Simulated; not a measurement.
# BaHCl (database structure): how the settings move a relaxation

Question: which choices in the input matter for BaHCl (database structure)?

Program: an electronic-structure code. Level of theory: reference: DFT r2SCAN, plane waves, PAW, scalar-relativistic, no spin polarisation. These are calculated values, not measurements.

1 further run of the same task is left out (it didn't finish).

**1. The structure to begin with**

The structure is tetragonal, space group P4/nmm (No. 129). The conventional cell has a = 4.342 Å, b = 4.342 Å, c = 7.152 Å, α = 90.00°, β = 90.00°, γ = 90.00°. Around Cl (site symmetry 4mm) lie 5 Ba at 3.17 to 3.23 Å. Around Ba (site symmetry 4mm) lie 4 H at 2.64 Å and 5 Cl at 3.17 to 3.23 Å. H (site symmetry -4m2) has 4 Ba at 2.64 Å as nearest neighbours.

As a file:

```cif
data_structure
_symmetry_space_group_name_H-M 'P4/nmm:1'
_symmetry_Int_Tables_number 129
_cell_length_a 4.3415
_cell_length_b 4.3415
_cell_length_c 7.1516
_cell_angle_alpha 90.000
_cell_angle_beta 90.000
_cell_angle_gamma 90.000
_cell_volume 134.80
loop_
_atom_site_label
_atom_site_type_symbol
_atom_site_symmetry_multiplicity
_atom_site_Wyckoff_symbol
_atom_site_fract_x
_atom_site_fract_y
_atom_site_fract_z
_atom_site_occupancy
Cl1 Cl 2 c 0.50000 0.00000 0.65260 1
Ba1 Ba 2 c 0.50000 0.00000 0.20910 1
H1 H 2 a 0.00000 0.00000 0.00000 1
```

**2. The reference run**

Input file input.yaml:

```yaml
crystal:
  lattice:
    - [4.34153764, 0.0, 0.0]
    - [0.0, 4.34153764, 0.0]
    - [0.0, 0.0, 7.15158158]
  atoms:
    - { symbol: Cl, position: [0.25, 0.25, 0.6526] }
    - { symbol: Cl, position: [0.75, 0.75, 0.3474] }
    - { symbol: Ba, position: [0.25, 0.25, 0.2091] }
    - { symbol: Ba, position: [0.75, 0.75, 0.7909] }
    - { symbol: H, position: [0.75, 0.25, 0.0] }
    - { symbol: H, position: [0.25, 0.75, 0.0] }
  symmetry: { tolerance: 0.0003 }
kpoints:
  mp_grid: { grid: [4, 4, 3], shift: [0, 0, 0] }
magnetization:
  spin_polarized: false
scf:
  occupations: { method: fermi_dirac }
hamiltonian:
  pseudopotentials: { kind: paw }
  xc: r2scan
basis:
  ecutwfc: 500
output:
  forces: true
  stress: true
  eigenvalues: true
relax:
  max_steps: 40
  cell: {}
```

Run with:

```
dft run input.yaml --threads 1 --pin off --max-ram 2560MiB --backend cpu --events-out ev --progress --plain --runs-dir out
```

What it wrote, cut to the lines that bear on the results:

```text
Warning: RAYON_NUM_THREADS=1 ignored (pool sized by the plan → 1); use --threads N
[...]
Pseudopotentials: kind: paw
Pseudopotential: Cl, paw, valence charge 7, recommended cutoff 500 eV (meta_gga), Cl.paw
Pseudopotential: Ba, paw, valence charge 10, recommended cutoff 500 eV (meta_gga), Ba.paw
Pseudopotential: H, paw, valence charge 1, recommended cutoff 500 eV (meta_gga), H.paw
Functional definition: r2SCAN
[...]
Crystal: 6 atoms, lattice volume = 134.800 Å³
Basis set: ecut = 500 eV, 3403 PW (Γ), exchange–correlation on 128×128×216 points (64 copies of the dense FFT grid, shifted against one another)
Bands: 24, of which v1, the nominal top of the filled ones, is band 18 counted from 1 (17 counted from 0)
Symmetry: 16 space group operations
Space group: P4/nmm (ITA 129), of the structure as read, at distance tolerance 1.5e-3 Å
k-points: 12 of 48
[...]
SCF iter   1: F=—  HF=-14138.876421 eV  |F-HF|=—  |Δ(HF+E_count)|=         —  Δρ=4.64e-3  dr2=2.98e-2  dr2_τ=1.01e-2  ethr=1.77e-3  ⟨swp⟩=9.2  Hψ=1736  notcnv=0
[...]
relax step   1: F+E_penalty+E_count = -14138.97340519 eV  Δ(F+E_penalty+E_count) = +0.000e0 eV  max|allowed force component| = 6.740e-2 eV/Å  Δτ_max = 0.0000 Å  P = +1.535 GPa  Ω = 134.800 Å³  (7 SCF iters, dr2 threshold 1.00e-7 eV, accepted)
[...]
SCF converged after 5 iterations
Free energy (F): -14138.999020 eV
[...]
E sigma→0 (E₀):  -14138.999020 eV
Fermi energy:    6.766478 eV
[...]
--- Forces (eV/Å), atoms counted from 1 ---
  atom   1  Cl    -0.00000000     0.00000000    -0.00034005
  atom   2  Cl     0.00000000     0.00000000     0.00034005
  atom   3  Ba     0.00000000     0.00000000    -0.00015492
  atom   4  Ba    -0.00000000     0.00000000     0.00015492
  atom   5  H      0.00000000     0.00000000     0.00000000
  atom   6  H     -0.00000000     0.00000000     0.00000000
[...]
--- Stress (GPa, compression-positive) ---
        0.002985       0.000000       0.000000
        0.000000       0.002985      -0.000000
        0.000000      -0.000000       0.004777
  P = ⅓ Tr σ = 0.0036 GPa (0.036 kbar)
--- Band table (eV; the first three rows and the last of 12) ---
[... band rows left out ...]
[...]
--- Relaxed structure (5 steps of the walk, 5 accepted, 1 SCFs on fresh bases) ---
  F+E_penalty+E_count = -14138.99901960 eV   max|allowed force component| = 3.400e-4 eV/Å   (the final SCF, on the basis selected at the relaxed cell)
  cell:  # Å, volume = 140.0956 Å³
    - [4.400977505428111, 1.4982524465783485e-33, 0.0]
    - [1.0090271578997042e-33, 4.400977505428111, 0.0]
    - [0.0, 0.0, 7.233126819107834]
  atoms:
    - { symbol: Cl, position: [0.24999999999999997, 0.24999999999999997, 0.6539864517736848] }
    - { symbol: Cl, position: [0.75, 0.75, 0.346013548226315] }
    - { symbol: Ba, position: [0.24999999999999997, 0.24999999999999997, 0.2074739633464646] }
    - { symbol: Ba, position: [0.75, 0.75, 0.7925260366535354] }
    - { symbol: H, position: [0.75, 0.24999999999999997, -4.0427502097999936e-20] }
    - { symbol: H, position: [0.24999999999999997, 0.75, -4.0427502097999936e-20] }
```

Run time: 23 s. Hardware: 1 thread of Intel Xeon 6975P-C (Granite Rapids), shared host; peak memory 0.77 GiB.

**3. Changed: ecutwfc 14.7 Ry**

Edit input.yaml of step 2 so:

```diff
@@ -23,3 +23,3 @@
 basis:
-  ecutwfc: 500
+  ecutwfc: "14.7 Ry"
 output:
```

Run with:

```
dft run input.yaml --threads 1 --pin off --max-ram 2560MiB --backend cpu --events-out ev --progress --plain --runs-dir out
```

What it wrote:

```text
Warning: basis.ecutwfc = 200.00368890801178 eV is below the records' recommended 500 eV, and the density's cutoff is lower with it unless basis.ecutrho_ratio is high enough to keep the records' density cutoff: compare with a run at a higher cutoff
Warning: RAYON_NUM_THREADS=1 ignored (pool sized by the plan → 1); use --threads N
The last accepted step is kept in <dir> (removed where the run ends without a failure and the disk answers)
Engine: dft, x86_64-unknown-linux-gnu
[... 5 set-up lines as earlier in the session ...]
  parameter k0 = 0.174
  parameter k1 = 0.065
  parameter a1 = 4.9479
  exchange = r2scan_x(k0 = k0, k1 = k1, a1 = a1)
  correlation = r2scan_c
Crystal: 6 atoms, lattice volume = 134.800 Å³
Basis set: ecut = 200.00368890801178 eV, 833 PW (Γ), exchange–correlation on 96×96×144 points (64 copies of the dense FFT grid, shifted against one another)
Bands: 24, of which v1, the nominal top of the filled ones, is band 18 counted from 1 (17 counted from 0)
[... 2 set-up lines as earlier in the session ...]
k-points: 12 of 48
Non-local potential: Cl, projectors of the file, l = 0: 2, l = 1: 2, l = 2: 2
Non-local potential: Ba, projectors of the file, l = 0: 3, l = 1: 2, l = 2: 2, l = 3: 2
Non-local potential: H, projectors of the file, l = 0: 2, l = 1: 1
PAW form: soft (Blöchl's): semilocal exchange-correlation on the pseudo side does not see the compensation charge
PAW frozen core: Cl, regenerated for the run's functional (the file was generated under x = pbe(κ = 0.804, μ = 0.2195149727645171), c = pbe(β = 0.06672455060314922))
PAW frozen core: Ba, regenerated for the run's functional (the file was generated under x = pbe(κ = 0.804, μ = 0.2195149727645171), c = pbe(β = 0.06672455060314922))
PAW one-centre angular grid: Cl, 302 points (default); XC on 160 Gauss nodes
PAW one-centre angular grid: Ba, 302 points (default); XC on 160 Gauss nodes
PAW one-centre angular grid: H, 302 points (default); XC on 160 Gauss nodes
Initial density: superposition of atomic densities (neutral atoms: chi_scale 0, normalization atom), corrected by the library's trained network
Initial wavefunctions: pseudopotential atomic-orbital guess
Functional: x = r2scan, c = r2scan; τ floored in thin density (d = 2e-4 eV/Å³)
SCF iter   1: F=—  HF=-14136.722394 eV  |F-HF|=—  |Δ(HF+E_count)|=         —  Δρ=1.32e-2  dr2=8.80e-2  dr2_τ=3.10e-2  ethr=1.77e-3  ⟨swp⟩=7.7  Hψ=1458  notcnv=0
preconditioner: auto → Resta (q_TF=auto, 2.189 Å⁻¹)  ε∞=2.9  [insulator: Δε(μ)=3.888 eV  Ē_g=13.066 eV  σ=0.100 eV  W_gap=1.00  n_scr=20 (ndim 8)  ℏωp=18.1 eV  f_vac=0.001  D(μ)=0.00/eV (n_scr^D=0)  ε∞_Penn≈2.9]
SCF iter   2: F=—  HF=-14136.845062 eV  |F-HF|=—  |Δ(HF+E_count)|=   1.23e-1  Δρ=6.82e-3  dr2=2.21e-2  dr2_τ=3.55e-3  ethr=2.44e-4  ⟨swp⟩=2.9  Hψ=640  notcnv=0  defer=20
SCF iter   3: F=—  HF=-14136.856558 eV  |F-HF|=—  |Δ(HF+E_count)|=   1.15e-2  Δρ=7.34e-4  dr2=4.52e-4  dr2_τ=1.78e-4  ethr=6.14e-5  ⟨swp⟩=2.1  Hψ=430  notcnv=0  defer=20
SCF iter   4: F=—  HF=-14136.856612 eV  |F-HF|=—  |Δ(HF+E_count)|=   5.43e-5  Δρ=1.37e-4  dr2=1.92e-5  dr2_τ=8.43e-7  ethr=1.25e-6  ⟨swp⟩=2.8  Hψ=491  notcnv=0  defer=20
SCF iter   5: F=—  HF=-14136.856625 eV  |F-HF|=—  |Δ(HF+E_count)|=   1.30e-5  Δρ=2.32e-5  dr2=7.80e-7  dr2_τ=4.31e-8  ethr=5.33e-8  ⟨swp⟩=2.9  Hψ=481  notcnv=0  defer=20
SCF iter   6: F=-14136.856626 eV  HF=-14136.856626 eV  |F-HF|=2.24e-8  |Δ(HF+E_count)|=   6.45e-7  Δρ=5.78e-6  dr2=5.19e-8  dr2_τ=1.86e-9  ethr=2.78e-10  ⟨swp⟩=8.9  Hψ=1356  notcnv=0
SCF 1 converged in 6 iterations: F = -14136.856626 eV  dr2 = 5.19e-8
relax step   1: F+E_penalty+E_count = -14136.85662615 eV  Δ(F+E_penalty+E_count) = +0.000e0 eV  max|allowed force component| = 3.720e-2 eV/Å  Δτ_max = 0.0000 Å  P = +1.920 GPa  Ω = 134.800 Å³  (6 SCF iters, dr2 threshold 1.00e-7 eV, accepted)
Crystal: 6 atoms, lattice volume = 143.990 Å³
Basis set: ecut = 200.00368890801178 eV, 905 PW (Γ), exchange–correlation on 96×96×144 points (64 copies of the dense FFT grid, shifted against one another)
Initial density: handed on by an earlier stage of this run
Initial wavefunctions: those handed on with the density
iter 1 solved again at ethr=4.50e-4 eV; its pass at ethr=3.10e-3 eV (dr2=1.62e-1 eV) is discarded
SCF iter   1: F=—  HF=-14136.216582 eV  |F-HF|=—  |Δ(HF+E_count)|=         —  Δρ=5.99e-3  dr2=1.63e-1  dr2_τ=3.69e-2  ethr=4.50e-4  ⟨swp⟩=1.0  Hψ=1576  notcnv=0
preconditioner: auto → Resta (q_TF=auto, 2.165 Å⁻¹)  ε∞=2.8  [insulator: Δε(μ)=3.593 eV  Ē_g=12.984 eV  σ=0.100 eV  W_gap=1.00  n_scr=20 (ndim 8)  ℏωp=17.5 eV  f_vac=0.009  D(μ)=0.00/eV (n_scr^D=0)  ε∞_Penn≈2.8]
SCF iter   2: F=—  HF=-14136.309196 eV  |F-HF|=—  |Δ(HF+E_count)|=   9.26e-2  Δρ=2.23e-3  dr2=2.23e-2  dr2_τ=6.95e-4  ethr=4.50e-4  ⟨swp⟩=2.2  Hψ=496  notcnv=0
SCF iter   3: F=—  HF=-14136.302347 eV  |F-HF|=—  |Δ(HF+E_count)|=   6.85e-3  Δρ=7.30e-4  dr2=1.55e-3  dr2_τ=2.96e-5  ethr=6.19e-5  ⟨swp⟩=2.1  Hψ=421  notcnv=0
SCF iter   4: F=—  HF=-14136.302193 eV  |F-HF|=—  |Δ(HF+E_count)|=   1.55e-4  Δρ=2.14e-4  dr2=7.17e-5  dr2_τ=2.99e-6  ethr=4.31e-6  ⟨swp⟩=2.9  Hψ=489  notcnv=0
SCF iter   5: F=—  HF=-14136.302233 eV  |F-HF|=—  |Δ(HF+E_count)|=   4.04e-5  Δρ=3.41e-5  dr2=1.51e-6  dr2_τ=2.28e-7  ethr=1.99e-7  ⟨swp⟩=2.0  Hψ=440  notcnv=0
SCF iter   6: F=-14136.302234 eV  HF=-14136.302234 eV  |F-HF|=2.08e-8  |Δ(HF+E_count)|=   9.93e-7  Δρ=8.65e-6  dr2=1.62e-7  dr2_τ=1.86e-8  ethr=1.67e-9  ⟨swp⟩=8.3  Hψ=1277  notcnv=0
SCF 2 converged in 6 iterations: F = -14136.302234 eV  dr2 = 1.62e-7
relax step   2: F+E_penalty+E_count = -14136.30223424 eV  Δ(F+E_penalty+E_count) = +5.544e-1 eV  max|allowed force component| = 1.952e-1 eV/Å  Δτ_max = 0.0284 Å  P = -2.354 GPa  Ω = 143.990 Å³  energy of the carried Pulay correction = -5.310e-1 eV  (6 SCF iters, dr2 threshold 6.00e-7 eV, rejected (line search))
Crystal: 6 atoms, lattice volume = 138.814 Å³
Basis set: ecut = 200.00368890801178 eV, 865 PW (Γ), exchange–correlation on 96×96×144 points (64 copies of the dense FFT grid, shifted against one another)
iter 1 solved again at ethr=1.68e-4 eV; its pass at ethr=3.10e-3 eV (dr2=6.06e-2 eV) is discarded
SCF iter   1: F=—  HF=-14136.623674 eV  |F-HF|=—  |Δ(HF+E_count)|=         —  Δρ=3.75e-3  dr2=6.09e-2  dr2_τ=1.78e-2  ethr=1.68e-4  ⟨swp⟩=1.1  Hψ=1583  notcnv=0
preconditioner: auto → Resta (q_TF=auto, 2.179 Å⁻¹)  ε∞=2.9  [insulator: Δε(μ)=4.063 eV  Ē_g=12.991 eV  σ=0.100 eV  W_gap=1.00  n_scr=20 (ndim 8)  ℏωp=17.8 eV  f_vac=0.000  D(μ)=0.00/eV (n_scr^D=0)  ε∞_Penn≈2.9]
SCF iter   2: F=—  HF=-14136.645926 eV  |F-HF|=—  |Δ(HF+E_count)|=   2.23e-2  Δρ=1.47e-3  dr2=8.57e-3  dr2_τ=2.81e-4  ethr=1.68e-4  ⟨swp⟩=2.0  Hψ=488  notcnv=0
SCF iter   3: F=—  HF=-14136.643385 eV  |F-HF|=—  |Δ(HF+E_count)|=   2.54e-3  Δρ=4.43e-4  dr2=4.27e-4  dr2_τ=9.68e-6  ethr=2.38e-5  ⟨swp⟩=2.2  Hψ=441  notcnv=0  defer=1
SCF iter   4: F=—  HF=-14136.643352 eV  |F-HF|=—  |Δ(HF+E_count)|=   3.28e-5  Δρ=9.53e-5  dr2=1.54e-5  dr2_τ=7.62e-7  ethr=1.19e-6  ⟨swp⟩=3.0  Hψ=491  notcnv=0  defer=1
SCF iter   5: F=—  HF=-14136.643364 eV  |F-HF|=—  |Δ(HF+E_count)|=   1.19e-5  Δρ=2.43e-5  dr2=9.24e-7  dr2_τ=8.95e-8  ethr=4.29e-8  ⟨swp⟩=3.0  Hψ=511  notcnv=0  defer=1
SCF iter   6: F=—  HF=-14136.643362 eV  |F-HF|=—  |Δ(HF+E_count)|=   1.90e-6  Δρ=5.77e-6  dr2=4.88e-8  dr2_τ=9.46e-9  ethr=2.57e-9  ⟨swp⟩=2.0  Hψ=450  notcnv=0  defer=1
SCF iter   7: F=—  HF=-14136.643362 eV  |F-HF|=—  |Δ(HF+E_count)|=   1.08e-8  Δρ=8.19e-7  dr2=9.71e-10  dr2_τ=4.70e-11  ethr=1.36e-10  ⟨swp⟩=2.0  Hψ=431  notcnv=0  defer=1
SCF iter   8: F=-14136.643362 eV  HF=-14136.643362 eV  |F-HF|=1.09e-11  |Δ(HF+E_count)|=   1.09e-9  Δρ=1.50e-7  dr2=3.38e-11  dr2_τ=1.89e-12  ethr=1.00e-12  ⟨swp⟩=8.5  Hψ=1229  notcnv=0
SCF 3 converged in 8 iterations: F = -14136.643362 eV  dr2 = 3.38e-11
relax step   3: F+E_penalty+E_count = -14136.64336181 eV  Δ(F+E_penalty+E_count) = +2.133e-1 eV  max|allowed force component| = 1.105e-2 eV/Å  Δτ_max = 0.0058 Å  P = -0.068 GPa  Ω = 138.814 Å³  energy of the carried Pulay correction = -2.363e-1 eV  (8 SCF iters, accepted)
[... from here on, the SCF cycles and remarks between the steps are left out ...]
relax step   4: F+E_penalty+E_count = -14136.65147311 eV  Δ(F+E_penalty+E_count) = -8.111e-3 eV  max|allowed force component| = 4.015e-3 eV/Å  Δτ_max = 0.0021 Å  P = -0.003 GPa  Ω = 138.676 Å³  energy of the carried Pulay correction = -2.283e-1 eV  (4 SCF iters, dr2 threshold 1.73e-8 eV, accepted)
relax step   5: F+E_penalty+E_count = -14136.88845869 eV  Δ(F+E_penalty+E_count) = -2.370e-1 eV  max|allowed force component| = 7.102e-3 eV/Å  Δτ_max = 0.0000 Å  P = +0.728 GPa  Ω = 138.676 Å³  stress off target by 7.46e-1 GPa  SCF on the basis re-selected at this cell (its energy is not comparable with the rows above)  (7 SCF iters)
relax step   6: F+E_penalty+E_count = -14136.80221473 eV  Δ(F+E_penalty+E_count) = +8.624e-2 eV  max|allowed force component| = 6.395e-3 eV/Å  Δτ_max = 0.0014 Å  P = +0.157 GPa  Ω = 140.235 Å³  energy of the carried Pulay correction = -9.053e-2 eV  (5 SCF iters, dr2 threshold 6.00e-7 eV, accepted)
relax step   7: F+E_penalty+E_count = -14136.77425510 eV  Δ(F+E_penalty+E_count) = +2.796e-2 eV  max|allowed force component| = 1.294e-2 eV/Å  Δτ_max = 0.0026 Å  P = -0.012 GPa  Ω = 140.719 Å³  energy of the carried Pulay correction = -1.187e-1 eV  (5 SCF iters, dr2 threshold 9.46e-8 eV, accepted)
relax step   8: F+E_penalty+E_count = -14136.77683223 eV  Δ(F+E_penalty+E_count) = -2.577e-3 eV  max|allowed force component| = 6.222e-4 eV/Å  Δτ_max = 0.0018 Å  P = +0.002 GPa  Ω = 140.675 Å³  energy of the carried Pulay correction = -1.161e-1 eV  (4 SCF iters, dr2 threshold 1.05e-8 eV, accepted)
relax step   9: F+E_penalty+E_count = -14136.90324053 eV  Δ(F+E_penalty+E_count) = -1.264e-1 eV  max|allowed force component| = 7.472e-3 eV/Å  Δτ_max = 0.0000 Å  P = +0.132 GPa  Ω = 140.675 Å³  stress off target by 1.38e-1 GPa  SCF on the basis re-selected at this cell (its energy is not comparable with the rows above)  (6 SCF iters)
relax step  10: F+E_penalty+E_count = -14136.88063915 eV  Δ(F+E_penalty+E_count) = +2.260e-2 eV  max|allowed force component| = 1.788e-4 eV/Å  Δτ_max = 0.0021 Å  P = +0.005 GPa  Ω = 141.078 Å³  energy of the carried Pulay correction = -2.279e-2 eV  (5 SCF iters, dr2 threshold 4.77e-8 eV, accepted)
iter 1 solved again at ethr=3.43e-8 eV; its pass at ethr=3.10e-3 eV (dr2=1.24e-5 eV) is discarded
SCF iter   1: F=—  HF=-14136.897776 eV  |F-HF|=—  |Δ(HF+E_count)|=         —  Δρ=3.73e-4  dr2=1.04e-5  dr2_τ=1.36e-6  ethr=3.43e-8  ⟨swp⟩=4.2  Hψ=2328  notcnv=0
preconditioner: auto → Resta (q_TF=auto, 2.173 Å⁻¹)  ε∞=2.9  [insulator: Δε(μ)=3.982 eV  Ē_g=12.984 eV  σ=0.100 eV  W_gap=1.00  n_scr=20 (ndim 8)  ℏωp=17.7 eV  f_vac=0.001  D(μ)=0.00/eV (n_scr^D=0)  ε∞_Penn≈2.9]
SCF iter   2: F=—  HF=-14136.898413 eV  |F-HF|=—  |Δ(HF+E_count)|=   6.38e-4  Δρ=1.89e-4  dr2=2.59e-6  dr2_τ=7.96e-6  ethr=2.90e-8  ⟨swp⟩=2.0  Hψ=456  notcnv=0
SCF iter   3: F=—  HF=-14136.898475 eV  |F-HF|=—  |Δ(HF+E_count)|=   6.18e-5  Δρ=7.22e-6  dr2=3.89e-8  dr2_τ=1.61e-8  ethr=7.20e-9  ⟨swp⟩=2.0  Hψ=480  notcnv=0
SCF iter   4: F=—  HF=-14136.898475 eV  |F-HF|=—  |Δ(HF+E_count)|=   2.35e-7  Δρ=1.97e-6  dr2=6.46e-9  dr2_τ=2.00e-10  ethr=1.08e-10  ⟨swp⟩=2.1  Hψ=482  notcnv=0
SCF iter   5: F=—  HF=-14136.898475 eV  |F-HF|=—  |Δ(HF+E_count)|=   1.26e-9  Δρ=3.16e-7  dr2=9.91e-11  dr2_τ=2.76e-11  ethr=1.79e-11  ⟨swp⟩=2.3  Hψ=467  notcnv=0
SCF iter   6: F=-14136.898475 eV  HF=-14136.898475 eV  |F-HF|=3.64e-12  |Δ(HF+E_count)|=  1.71e-10  Δρ=7.43e-8  dr2=1.04e-11  dr2_τ=2.13e-13  ethr=1.00e-12  ⟨swp⟩=4.8  Hψ=1022  notcnv=0
SCF 11 converged in 6 iterations: F = -14136.898475 eV  dr2 = 1.04e-11
relax step  11: F+E_penalty+E_count = -14136.89847519 eV  Δ(F+E_penalty+E_count) = -1.784e-2 eV  max|allowed force component| = 2.796e-3 eV/Å  Δτ_max = 0.0000 Å  P = +0.025 GPa  Ω = 141.078 Å³  stress off target by 2.95e-2 GPa  SCF on the basis re-selected at this cell (its energy is not comparable with the rows above)  (6 SCF iters)
basis re-selected at this cell: Δ(F+E_penalty+E_count) = -1.784e-2 eV, ΔP = +0.020 GPa vs the last step (what re-selecting the basis moved, of the pressure what is left beyond the Pulay correction that the steps carried, after the strain that the cell walked since its last selection, with what the two solves' SCF thresholds leave and, on support functions, any second-order correction that the steps lacked; it is no measure of the basis error at this ecutwfc). This SCF's stress stands 2.95e-2 GPa from its target on what of the cell is left free (relax.cell.stress_tol is 5.00e-2 GPa) and its largest allowed force component is 2.80e-3 eV/Å (relax.f_tol is 1.00e-2 eV/Å): within both
SCF converged after 6 iterations
Free energy (F): -14136.898475 eV
Harris-Foulkes:  -14136.898475 eV  (|F-HF|=3.64e-12)
Internal energy: -14136.898475 eV  (E = F + TS)
E sigma→0 (E₀):  -14136.898475 eV
Fermi energy:    6.740674 eV
--- Per-component energies (eV) ---
  E_band       = -161.111179
  E_kinetic    = 684.799900
  E_local      = -1015.066981  (includes V_loc(G=0)·N_el)
  E_nonlocal   = 170.715516
  E_hartree    = 311.518488
  E_xc         = -542.360892
  E_vxc        = -591.265618  (∫ρ·V_xc dr)
  E_paw        = -11837.676202  (= ΣΔE_a)
  E_vpaw       = -62.689816  (= ΣTr[D̂ρ^β])
  E_aug_tail   = 0.019210  (compensation charges beyond the density's cutoff)
  E_vtau       = 29.339665  (kinetic-family band-sum trace: ∫τ·v_τ [+ j·A + Jᵃ·Aᵃ] dr)
  E_ewald      = -1908.715533
  E_core_change = -0.131982  (= ΣΔE_core)
  E_smearing   = -0.000000  (= −TS)
  E_closure    = -0.000000  (closes the sum)
  Σ components = -14136.898475   (vs F -14136.898475, Δ=0.00e0)
--- Forces (eV/Å), atoms counted from 1 ---
  atom   1  Cl     0.00000000     0.00000000     0.00095016
  atom   2  Cl     0.00000000     0.00000000    -0.00095016
  atom   3  Ba     0.00000000     0.00000000     0.00279640
  atom   4  Ba     0.00000000     0.00000000    -0.00279640
  atom   5  H      0.00000000     0.00000000     0.00000000
  atom   6  H      0.00000000     0.00000000    -0.00000000
  max |Σ_I F_I| component: 5.42e-19 eV/Å
--- Stress (GPa, compression-positive) ---
        0.022404       0.000000       0.000000
        0.000000       0.022404       0.000000
        0.000000       0.000000       0.029537
  P = ⅓ Tr σ = 0.0248 GPa (0.248 kbar)
--- Band table (eV; the first three rows and the last of 12) ---
  k-point 0: bands = ["-21.6951", "-21.6433", "-10.1321", "-9.8218", "-6.7417", "-6.5631", "-6.5631", "-6.4581", "-6.4275", "-6.4275", "1.8715", "2.3054", "2.3054", "2.6445", "2.8333", "2.8333", "3.9620", "4.3728", "9.0474", "9.6865", "10.2201", "10.2201", "10.2343", "11.0273"]
  k-point 1: bands = ["-21.7013", "-21.6759", "-10.1509", "-9.8185", "-6.7969", "-6.5491", "-6.5491", "-6.4470", "-6.4470", "-6.3434", "1.7745", "2.0961", "2.2845", "2.2845", "2.8382", "2.8382", "4.3782", "4.5761", "8.6021", "9.6942", "10.3903", "10.3903", "11.1177", "11.3106"]
  k-point 2: bands = ["-21.7048", "-21.6741", "-10.1301", "-9.9221", "-6.8646", "-6.6273", "-6.5184", "-6.4538", "-6.4221", "-6.3244", "1.9085", "2.0688", "2.2075", "2.2352", "2.5655", "2.7752", "4.3424", "4.4320", "9.5413", "9.7803", "9.9225", "9.9429", "10.8769", "11.5393"]
  k-point 11: bands = ["-21.6588", "-21.6588", "-9.9288", "-9.9288", "-6.9426", "-6.9426", "-6.7106", "-6.7106", "-6.5169", "-6.5169", "1.8285", "1.8285", "2.2219", "2.2219", "2.7251", "2.7251", "4.4185", "4.4185", "10.2489", "10.2489", "11.5414", "11.5414", "12.6551", "12.6551"]
--- Relaxed structure (8 steps of the walk, 7 accepted, 3 SCFs on fresh bases) ---
  F+E_penalty+E_count = -14136.89847519 eV   max|allowed force component| = 2.796e-3 eV/Å   (the final SCF, on the basis selected at the relaxed cell)
  cell:  # Å, volume = 141.0784 Å³
    - [4.407557451923246, 2.802853216388067e-34, 0.0]
    - [2.802853216388067e-34, 4.407557451923246, 0.0]
    - [0.0, 0.0, 7.262137158809811]
  atoms:
    - { symbol: Cl, position: [0.25, 0.25, 0.6534124806108635] }
    - { symbol: Cl, position: [0.75, 0.75, 0.34658751938913634] }
    - { symbol: Ba, position: [0.25, 0.25, 0.20921047307280732] }
    - { symbol: Ba, position: [0.75, 0.75, 0.7907895269271926] }
    - { symbol: H, position: [0.75, 0.25, 1.346506309718441e-34] }
    - { symbol: H, position: [0.25, 0.75, -1.346506309718441e-34] }
```

Wall time 14 s (1 thread of Intel Xeon 6975P-C (Granite Rapids), shared host); peak memory 0.46 GiB.

Changing the cutoff moves the energy by +350.1 meV/atom, and the gap on the mesh goes from 4.00 to 3.98 eV and the final volume goes from 140.10 to 141.08 Å³. The lower cutoff gives the higher energy: the smaller basis describes the state less well. The log warns that the cutoff is under what these potentials recommend, so the shift is basis error. Cost: 62 SCF cycles against 32, 14 s against 23 s. These settings are too coarse to quote as the system's properties.

(Part 1 of 2 ends here.)
